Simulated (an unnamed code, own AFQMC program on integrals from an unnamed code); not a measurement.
# ZrC (triplet): AFQMC on the coupled-cluster ladder, def2-TZVP, part 2 of 2

unnamed code, Gaussian basis, and an in-house AFQMC program on its integrals; all values are calculated; def2-TZVP, frozen cores. The steps go on from the part before.

## Step 8: B2PLYP (unrestricted)

in.yaml reads:

```yaml
crystal:
  periodic: [false, false, false]
  atoms:
    - {symbol: Zr, position_ang: [0.000000, 0.000000, 0.000000]}
    - {symbol: C, position_ang: [0.000000, 0.000000, 1.711236]}
basis:
  gaussian: {orbitals: def2-TZVP}
magnetization: {spin_polarized: true, initial_magnetization: 2}
hamiltonian: {xc: {name: B2PLYP}}
correlation: {electrons: outside_noble_gas}
```

On the command line:

```
$ dft run in.yaml --threads 1 --pin off --events-out ev --progress --plain --max-ram 5120MiB --backend cpu
```

Output:

```text
Functional definition: B2PLYP
  name "B2PLYP"
  cite "Grimme, J. Chem. Phys. 124, 034108 (2006) doi:10.1063/1.2148954"
  cite "Becke, Phys. Rev. A 38, 3098 (1988) doi:10.1103/PhysRevA.38.3098"
  cite "Lee, Yang & Parr, Phys. Rev. B 37, 785 (1988) doi:10.1103/PhysRevB.37.785"
  parameter a = 0.53
  parameter c = 0.27
  exchange = (1 - a)*b88_x + a*exact_x
  correlation = (1 - c)*lyp_c + c*(mp2_os + mp2_ss)
562 factors; integrals over basis functions are off by at most 7.5e-4 eV
mean field evaluation 1: about -2292.9608 eV, gradient 4.6e1 eV
mean field evaluation 2: about -2293.0424 eV, gradient 4.6e1 eV
mean field evaluation 4: about -2303.2298 eV, gradient 7.4e0 eV
mean field evaluation 8: about -2303.6433 eV, gradient 4.5e-1 eV
mean field evaluation 16: about -2303.6488 eV, gradient 8.3e-3 eV
mean field evaluation 32: about -2303.5605 eV, gradient 1.3e0 eV
mean field -2303.64881432 eV, -84.6575324570 hartree, gradient 8.4e-6 eV, S^2 2.010123; 4 other end points of the search recorded, 0 dependent functions left out
5 core orbitals not correlated: weight in the atoms' cores, before any rotation towards them, 0.984 or more for the frozen orbitals, at most 0.010 for the correlated occupied ones
reference -2303.64892637 eV, -84.6575365749 hartree; 5, 3 occupied and 61, 63 virtual orbitals, 562 factors
second order -8.33718108 eV of doubles, -0.00000000 eV of singles
Total energy: -2305.89996527 eV, -84.7402607284 hartree
```

Wall time 3.6 s (1 thread, shared host); peak memory 1.7 GiB.

From the report: ⟨S²⟩ of the determinant 2.010 (pure triplet: 2.00).

## Step 9: CCSDT(Q) on UHF

Changes to in.yaml since step 8:

```diff
@@ -8,3 +8,2 @@
 magnetization: {spin_polarized: true, initial_magnetization: 2}
-hamiltonian: {xc: {name: B2PLYP}}
-correlation: {electrons: outside_noble_gas}
+correlation: {method: ccsdt_q, electrons: outside_noble_gas}
```

On the command line:

```
$ dft run in.yaml --threads 1 --pin off --events-out ev --progress --plain --max-ram 15360MiB --backend cuda --devices 0, --max-vram 18GiB
```

Output:

```text
Functional definition: HF
  name "HF"
  cite "Fock, Z. Phys. 61, 126 (1930) doi:10.1007/BF01340294"
  parent pbe
  exchange = exact_x
  correlation = 0
989 factors; integrals over basis functions are off by at most 1.6e-7 eV
mean field evaluation 1: about -2282.9901 eV, gradient 3.7e1 eV
mean field evaluation 2: about -2283.1214 eV, gradient 3.7e1 eV
mean field evaluation 4: about -2290.7625 eV, gradient 3.0e0 eV
mean field evaluation 8: about -2290.9100 eV, gradient 2.4e-1 eV
mean field evaluation 16: about -2290.9145 eV, gradient 2.9e-6 eV
mean field evaluation 32: about -2290.1337 eV, gradient 6.8e-1 eV
mean field evaluation 64: about -2290.8925 eV, gradient 6.4e-1 eV
mean field evaluation 96: about -2290.9145 eV, gradient 9.5e-5 eV
mean field evaluation 128: about -2290.1668 eV, gradient 1.3e-1 eV
mean field evaluation 160: about -2287.2582 eV, gradient 1.4e1 eV
mean field evaluation 192: about -2290.9107 eV, gradient 2.2e-1 eV
mean field evaluation 224: about -2290.8908 eV, gradient 1.6e0 eV
mean field evaluation 256: about -2290.0666 eV, gradient 1.2e0 eV
mean field evaluation 288: about -2290.0900 eV, gradient 7.5e-1 eV
mean field evaluation 320: about -2287.0429 eV, gradient 2.1e1 eV
mean field evaluation 352: about -2288.3967 eV, gradient 2.2e0 eV
mean field evaluation 384: about -2290.1326 eV, gradient 6.6e-1 eV
mean field evaluation 416: about -2290.1654 eV, gradient 2.0e-1 eV
mean field evaluation 448: about -2288.8766 eV, gradient 1.2e1 eV
mean field evaluation 480: about -2287.9964 eV, gradient 8.0e0 eV
mean field evaluation 512: about -2290.1586 eV, gradient 1.3e-1 eV
mean field evaluation 544: about -2290.1591 eV, gradient 2.3e-2 eV
mean field evaluation 576: about -2288.6602 eV, gradient 1.1e1 eV
mean field evaluation 608: about -2289.8056 eV, gradient 2.3e-1 eV
mean field evaluation 640: about -2289.9256 eV, gradient 2.6e-1 eV
mean field evaluation 672: about -2288.9755 eV, gradient 4.4e-1 eV
mean field evaluation 704: about -2289.8135 eV, gradient 4.3e-2 eV
mean field evaluation 736: about -2288.5968 eV, gradient 1.2e-3 eV
mean field evaluation 768: about -2288.5258 eV, gradient 1.5e0 eV
mean field evaluation 800: about -2287.9556 eV, gradient 3.6e-1 eV
mean field evaluation 832: about -2288.0393 eV, gradient 1.9e-1 eV
mean field evaluation 864: about -2288.0406 eV, gradient 2.4e-3 eV
mean field evaluation 896: about -2287.1086 eV, gradient 1.0e1 eV
mean field evaluation 928: about -2287.3862 eV, gradient 2.8e0 eV
mean field evaluation 960: about -2285.7132 eV, gradient 7.3e0 eV
mean field evaluation 992: about -2287.7599 eV, gradient 1.5e-2 eV
mean field evaluation 1024: about -2287.5934 eV, gradient 1.9e-1 eV
mean field evaluation 1056: about -2287.8492 eV, gradient 3.2e-1 eV
mean field evaluation 1088: about -2287.5614 eV, gradient 9.1e-3 eV
mean field evaluation 1120: about -2287.7678 eV, gradient 3.7e-3 eV
mean field evaluation 1152: about -2287.1773 eV, gradient 2.0e1 eV
mean field evaluation 1184: about -2289.7904 eV, gradient 1.5e-1 eV
mean field evaluation 1216: about -2288.5831 eV, gradient 1.4e1 eV
mean field evaluation 1248: about -2289.8034 eV, gradient 3.2e-2 eV
mean field evaluation 1280: about -2289.6978 eV, gradient 1.9e0 eV
mean field evaluation 1312: about -2289.7206 eV, gradient 1.7e0 eV
mean field evaluation 1344: about -2289.7569 eV, gradient 1.3e-1 eV
mean field evaluation 1376: about -2289.7720 eV, gradient 6.3e-1 eV
mean field evaluation 1408: about -2289.7025 eV, gradient 1.8e0 eV
mean field evaluation 1440: about -2286.0274 eV, gradient 2.0e1 eV
mean field evaluation 1472: about -2281.1420 eV, gradient 2.1e1 eV
mean field evaluation 1504: about -2287.3625 eV, gradient 3.8e0 eV
mean field evaluation 1536: about -2285.5931 eV, gradient 1.3e1 eV
mean field evaluation 1568: about -2289.0083 eV, gradient 8.4e-4 eV
mean field -2290.91453162 eV, -84.1895561994 hartree, gradient 2.9e-6 eV, S^2 2.024864; 38 other end points of the search recorded, 0 dependent functions left out
determinant -2290.91453162 eV, -84.1895561994 hartree, with singles and doubles -2297.14266096 eV, -84.4184357311 hartree
determinant -2290.16753967 eV, -84.1621047517 hartree, with singles and doubles -2296.13767863 eV, -84.3815033115 hartree
determinant -2289.81370660 eV, -84.1491016259 hartree, with singles and doubles -2296.04173272 eV, -84.3779773645 hartree
determinant -2289.80344387 eV, -84.1487244776 hartree, with singles and doubles -2294.84586389 eV, -84.3340299956 hartree
determinant -2289.79219265 eV, -84.1483110031 hartree, with singles and doubles -2294.84285799 eV, -84.3339195309 hartree
determinant -2289.59494252 eV, -84.1410621944 hartree, with singles and doubles -2294.85914036 eV, -84.3345178969 hartree
determinant -2289.18122304 eV, -84.1258582838 hartree, with singles and doubles -2295.31204814 eV, -84.3511619508 hartree
determinant -2289.00833267 eV, -84.1195046802 hartree, with singles and doubles -2294.73722822 eV, -84.3300377082 hartree
determinant -2288.95086653 eV, -84.1173928385 hartree, with singles and doubles -2295.09992591 eV, -84.3433666027 hartree
determinant -2288.59683308 eV, -84.1043823490 hartree, with singles and doubles -2293.54921693 eV, -84.2863790986 hartree
determinant -2288.40571627 eV, -84.0973589358 hartree, with singles and doubles -2293.57636550 eV, -84.2873767902 hartree
determinant -2288.29215460 eV, -84.0931856213 hartree, with singles and doubles -2293.51419789 eV, -84.2850921727 hartree
determinant -2288.13066317 eV, -84.0872509209 hartree, with singles and doubles -2294.12437400 eV, -84.3075157311 hartree
determinant -2288.04067207 eV, -84.0839438088 hartree, with singles and doubles -2293.31567135 eV, -84.2777964568 hartree
determinant -2287.96091906 eV, -84.0810129399 hartree, with singles and doubles -2293.20062352 eV, -84.2735685273 hartree
determinant -2287.84947169 eV, -84.0769173244 hartree, with singles and doubles -2292.99420971 eV, -84.2659829597 hartree
determinant -2287.84503324 eV, -84.0767542144 hartree, with singles and doubles -2293.60299079 eV, -84.2883552517 hartree
determinant -2287.76777455 eV, -84.0739150101 hartree, with singles and doubles -2293.02529372 eV, -84.2671252758 hartree
determinant -2287.75988480 eV, -84.0736250671 hartree, with singles and doubles -2292.79158298 eV, -84.2585365646 hartree
determinant -2287.59410426 eV, -84.0675327447 hartree, with singles and doubles -2292.59564077 eV, -84.2513358211 hartree
determinant -2287.56134796 eV, -84.0663289729 hartree, with singles and doubles -2292.76364601 eV, -84.2575098998 hartree
determinant -2287.51330077 eV, -84.0645632710 hartree, with singles and doubles -2292.93062322 eV, -84.2636461992 hartree
5 core orbitals not correlated: weight in the atoms' cores, before any rotation towards them, 0.979 or more for the frozen orbitals, at most 0.013 for the correlated occupied ones
reference -2290.91453162 eV, -84.1895561994 hartree; 5, 3 occupied and 61, 63 virtual orbitals, 989 factors
second order -6.21257548 eV of doubles, -0.00000000 eV of singles
cycle   1  -5.79404592 eV  change    4.2e-1 eV  update   1.3e-1
cycle   2  -6.30959304 eV  change   -5.2e-1 eV  update   8.3e-2
cycle   3  -6.61129464 eV  change   -3.0e-1 eV  update   3.1e-2
cycle   4  -6.64154782 eV  change   -3.0e-2 eV  update   1.6e-2
cycle   5  -6.59845957 eV  change    4.3e-2 eV  update   7.9e-3
cycle   6  -6.61007003 eV  change   -1.2e-2 eV  update   3.0e-3
cycle   7  -6.61741621 eV  change   -7.3e-3 eV  update   1.9e-3
cycle   8  -6.61530492 eV  change    2.1e-3 eV  update   1.1e-3
cycle   9  -6.61470016 eV  change    6.0e-4 eV  update   7.0e-4
cycle  10  -6.61502720 eV  change   -3.3e-4 eV  update   3.4e-4
cycle  11  -6.61518558 eV  change   -1.6e-4 eV  update   1.9e-4
cycle  12  -6.61510442 eV  change    8.1e-5 eV  update   1.1e-4
cycle  13  -6.61524071 eV  change   -1.4e-4 eV  update   6.4e-5
cycle  14  -6.61518613 eV  change    5.5e-5 eV  update   3.4e-5
cycle  15  -6.61519036 eV  change   -4.2e-6 eV  update   2.1e-5
cycle  16  -6.61520904 eV  change   -1.9e-5 eV  update   1.2e-5
cycle  17  -6.61520583 eV  change    3.2e-6 eV  update   6.6e-6
cycle  18  -6.61521277 eV  change   -6.9e-6 eV  update   3.7e-6
cycle  19  -6.61521348 eV  change   -7.1e-7 eV  update   2.4e-6
cycle  20  -6.61521132 eV  change    2.2e-6 eV  update   1.3e-6
cycle  21  -6.61521165 eV  change   -3.3e-7 eV  update   8.3e-7
cycle  22  -6.61521205 eV  change   -4.0e-7 eV  update   5.3e-7
perturbative correction -0.04524914 eV, -0.0016628751 hartree
Total energy: -2297.57499281 eV, -84.4343236335 hartree
```

Wall time 25 s (1 × H100 (card shared with other runs) with 1 thread, shared host); peak host memory 1.7 GiB.

From the report: ⟨S²⟩ of the determinant 2.025 (pure triplet: 2.00); correlation -6.6605 eV; T1 0.032; largest double amplitude 0.04.

## Step 10: Phaseless AFQMC, CISD trial on UHF

It reads the integrals that the CCSD(T) run on this determinant wrote.

On the command line:

```
$ afqmc ham --method phaseless --trial cisd --walkers 2000 --populations 20 --least-time 60 --time-step 0.005 --steps-per-block 50 --equilibration-blocks 40 --max-blocks 4000 --target-error 0.00017 --factor-cut 1e-05 --start spin_pure --seed 7578 --release-times 0.24,0.5,1,1.5 --release-step 0.02 --release-every 3 --taylor-order 6
```

Output:

```text
orbitals 66  electrons 5 3  factors 510 of 562
reference energy -84.18955568 Eh
CCSD correlation -0.22688842 Eh in 13 cycles, weight of the determinant in the CISD state 0.8680
energy of the start -84.415584 Eh
 block  time / (1/Eh)  mean weight  energy / Eh
     1     0.250  0.9998  -84.414728
     2     0.500  1.0002  -84.417993
     3     0.750  1.0003  -84.421304
     4     1.000  1.0001  -84.423793
     5     1.250  0.9998  -84.426237
     6     1.500  1.0001  -84.429181
     7     1.750  1.0001  -84.428612
     8     2.000  0.9998  -84.429488
     9     2.250  0.9998  -84.431488
    10     2.500  0.9999  -84.431516
    13     3.250  1.0002  -84.432888
    19     4.750  1.0001  -84.433849
    25     6.250  0.9999  -84.433398
    31     7.750  0.9998  -84.431981
    37     9.250  1.0002  -84.430605
    43    10.750  0.9997  -84.432091
    49    12.250  1.0002  -84.430938
    55    13.750  1.0002  -84.431672
    61    15.250  1.0000  -84.433230
    67    16.750  0.9997  -84.431296
    73    18.250  1.0004  -84.431271
    79    19.750  0.9999  -84.430842
    85    21.250  1.0005  -84.430785
    91    22.750  0.9995  -84.433109
    97    24.250  0.9997  -84.431670
   103    25.750  1.0001  -84.431673
   109    27.250  0.9994  -84.434710
   115    28.750  0.9997  -84.431204
   121    30.250  1.0003  -84.429430
   127    31.750  1.0001  -84.430395
   133    33.250  0.9991  -84.432132
   139    34.750  1.0002  -84.435270
   145    36.250  0.9998  -84.435072
   151    37.750  1.0003  -84.431757
   157    39.250  1.0003  -84.431604
   163    40.750  1.0004  -84.434503
   169    42.250  1.0001  -84.434023
   175    43.750  1.0005  -84.432260
   181    45.250  0.9997  -84.429040
   187    46.750  1.0004  -84.430806
   193    48.250  1.0003  -84.430199
   199    49.750  1.0000  -84.429538
   205    51.250  1.0001  -84.430434
   211    52.750  0.9999  -84.432969
   217    54.250  1.0003  -84.432418
   223    55.750  1.0001  -84.429698
   229    57.250  0.9993  -84.433514
   235    58.750  0.9996  -84.431608
error from the spread of 20 populations
released: time / (1/Eh)  energy / Eh  error  mean overlap
  0.24  -84.432761  0.000197  0.9998
  0.50  -84.432948  0.000130  1.0000
  1.00  -84.433504  0.000144  0.9953
  1.50  -84.433558  0.000210  0.9968
energy -84.431979 +/- 0.000167 Eh
```

Energy -2297.5112 ± 0.0045 eV. Caveats: constraint bias not in the error.

## Step 11: Phaseless AFQMC, single-determinant trial on UHF

It reads the integrals that the CCSD(T) run on this determinant wrote.

On the command line:

```
$ afqmc ham --method phaseless --trial hf --walkers 2000 --populations 20 --least-time 40 --time-step 0.005 --steps-per-block 20 --equilibration-blocks 160 --max-blocks 4000 --target-error 0.0008500000000000001 --factor-cut 1e-05 --start spin_pure --seed 8796 --taylor-order 6
```

Output:

```text
orbitals 66  electrons 5 3  factors 510 of 562
reference energy -84.18955568 Eh
CCSD correlation -0.22688842 Eh in 13 cycles, weight of the determinant in the CISD state 0.8680
energy of the start -84.189785 Eh
 block  time / (1/Eh)  mean weight  energy / Eh
     1     0.100  1.0011  -84.238053
     2     0.200  1.0012  -84.272291
     3     0.300  1.0010  -84.299982
     4     0.400  1.0013  -84.322347
     5     0.500  1.0015  -84.339796
     6     0.600  1.0006  -84.347598
     7     0.700  1.0008  -84.358904
     8     0.800  1.0007  -84.371211
     9     0.900  1.0009  -84.375003
    10     1.000  1.0009  -84.383149
    14     1.400  0.9998  -84.401309
    27     2.700  1.0002  -84.427706
    40     4.000  0.9999  -84.431915
    53     5.300  1.0002  -84.420412
    66     6.600  1.0001  -84.435134
    79     7.900  1.0005  -84.425194
    92     9.200  0.9998  -84.419733
   105    10.500  1.0001  -84.435074
   118    11.800  0.9998  -84.419671
   131    13.100  0.9997  -84.430253
   144    14.400  0.9999  -84.432403
   157    15.700  0.9995  -84.427601
   170    17.000  1.0005  -84.442775
   183    18.300  1.0000  -84.436309
   196    19.600  0.9998  -84.441711
   209    20.900  1.0004  -84.444354
   222    22.200  0.9994  -84.426216
   235    23.500  1.0003  -84.424930
   248    24.800  0.9998  -84.440857
   261    26.100  1.0001  -84.437144
   274    27.400  0.9998  -84.432571
   287    28.700  0.9999  -84.434184
   300    30.000  1.0001  -84.419972
   313    31.300  1.0004  -84.422992
   326    32.600  1.0002  -84.434941
   339    33.900  0.9994  -84.431023
   352    35.200  1.0005  -84.420568
   365    36.500  1.0001  -84.435311
   378    37.800  0.9999  -84.427964
   391    39.100  0.9996  -84.432095
   404    40.400  1.0005  -84.427446
   417    41.700  1.0002  -84.427248
   430    43.000  1.0002  -84.429506
   443    44.300  1.0000  -84.424925
   456    45.600  1.0002  -84.430592
   469    46.900  0.9996  -84.420897
   482    48.200  0.9998  -84.424139
   495    49.500  0.9998  -84.427786
   508    50.800  0.9994  -84.421390
   521    52.100  0.9994  -84.420367
   534    53.400  0.9999  -84.440089
   547    54.700  0.9997  -84.421945
error from the spread of 20 populations
energy -84.429579 +/- 0.001052 Eh
```

Energy -2297.4459 ± 0.0286 eV. Caveats: constraint bias not in the error.

## Step 12: Free-projection AFQMC, CISD trial on UHF

It reads the integrals that the CCSD(T) run on this determinant wrote.

On the command line:

```
$ afqmc ham --method free --trial cisd --walkers 2000 --time-step 0.03 --max-blocks 4000 --target-error 0.00034 --factor-cut 1e-05 --seed 6527 --times 0,0.3,0.6,1.2,1.8,2.4,3.6,4.8,6 --taylor-order 8
```

Output:

```text
orbitals 66  electrons 5 3  factors 510 of 562
reference energy -84.18955568 Eh
CCSD correlation -0.22688842 Eh in 13 cycles, weight of the determinant in the CISD state 0.8680
repeat  energy at the last time / Eh  error
    10  -84.435777  0.000805
    20  -84.434744  0.000558
    30  -84.434919  0.000428
    40  -84.434485  0.000374
    50  -84.434401  0.000314
time / (1/Eh)  energy / Eh  error  mean overlap
  0.00  -84.416468  0.000048  1.1522
  0.30  -84.425750  0.000080  1.1544
  0.60  -84.429231  0.000092  1.1577
  1.20  -84.431869  0.000108  1.1644
  1.80  -84.433075  0.000127  1.1706
  2.40  -84.433329  0.000155  1.1785
  3.60  -84.433999  0.000187  1.1935
  4.80  -84.433663  0.000258  1.2237
  6.00  -84.434356  0.000311  1.2476
energy -84.434356 +/- 0.000311 Eh
```

Energy -2297.5759 ± 0.0085 eV. Caveats: remainder of the start not in the error.

## Step 13: All levels side by side

On the UHF determinant, counted from CCSDT(Q) (a yardstick, not exact):

```csv
level,energy (eV),from CCSDT(Q) (kcal/mol),statistical error (kcal/mol)
HF,-2290.9145,+153.59,
MP2,-2297.1271,+10.33,
CCSD,-2297.0885,+11.22,
CCSD(T),-2297.5208,+1.25,
CCSDT(Q),-2297.5750,0.00,
"Phaseless AFQMC, CISD trial, step 0.005, 2000 walkers",-2297.5112,+1.47,0.10
"Phaseless AFQMC, single-determinant trial, step 0.005, 2000 walkers",-2297.4459,+2.98,0.66
"Free-projection AFQMC, CISD trial, step 0.03, 2000 walkers",-2297.5759,-0.02,0.20
```

The functionals' totals stand on their own zeros and serve differences with other points: PBE -2310.165 eV; r2SCAN -2310.980 eV; PBE0 -2309.401 eV; B3LYP -2311.494 eV; wB97M-V -2308.135 eV; B2PLYP -2305.900 eV.

## Step 14: Results

The summary covers parts 1 to 2.

| quantity | value |
| --- | --- |
| CCSD(T) on UHF from CCSDT(Q) | +1.25 kcal/mol |
| Phaseless AFQMC, CISD trial on UHF from CCSDT(Q) | +1.47 ± 0.10 kcal/mol |
| Phaseless AFQMC, single-determinant trial on UHF from CCSDT(Q) | +2.98 ± 0.66 kcal/mol |
| Free-projection AFQMC, CISD trial on UHF from CCSDT(Q) | -0.02 ± 0.20 kcal/mol |

What this shows: On UHF the phaseless walk with the CISD trial lies +1.47 kcal/mol from CCSDT(Q), 14 times its error bar. Free projection has no constraint; at the last time it gives -0.02 ± 0.20 kcal/mol, and from a start that isn't spin pure other spins can mix in. Error bars are statistical and leave out the constraint, the time step and what remains of the start. Zr carries a core potential, and spin-orbit coupling is left out.

Hardware used for the timed runs behind this: 1 to 2 threads (processor not recorded), plus one NVIDIA H100 GPU for 5 of the runs. Some GPUs were shared, and the unnamed code was a development build.
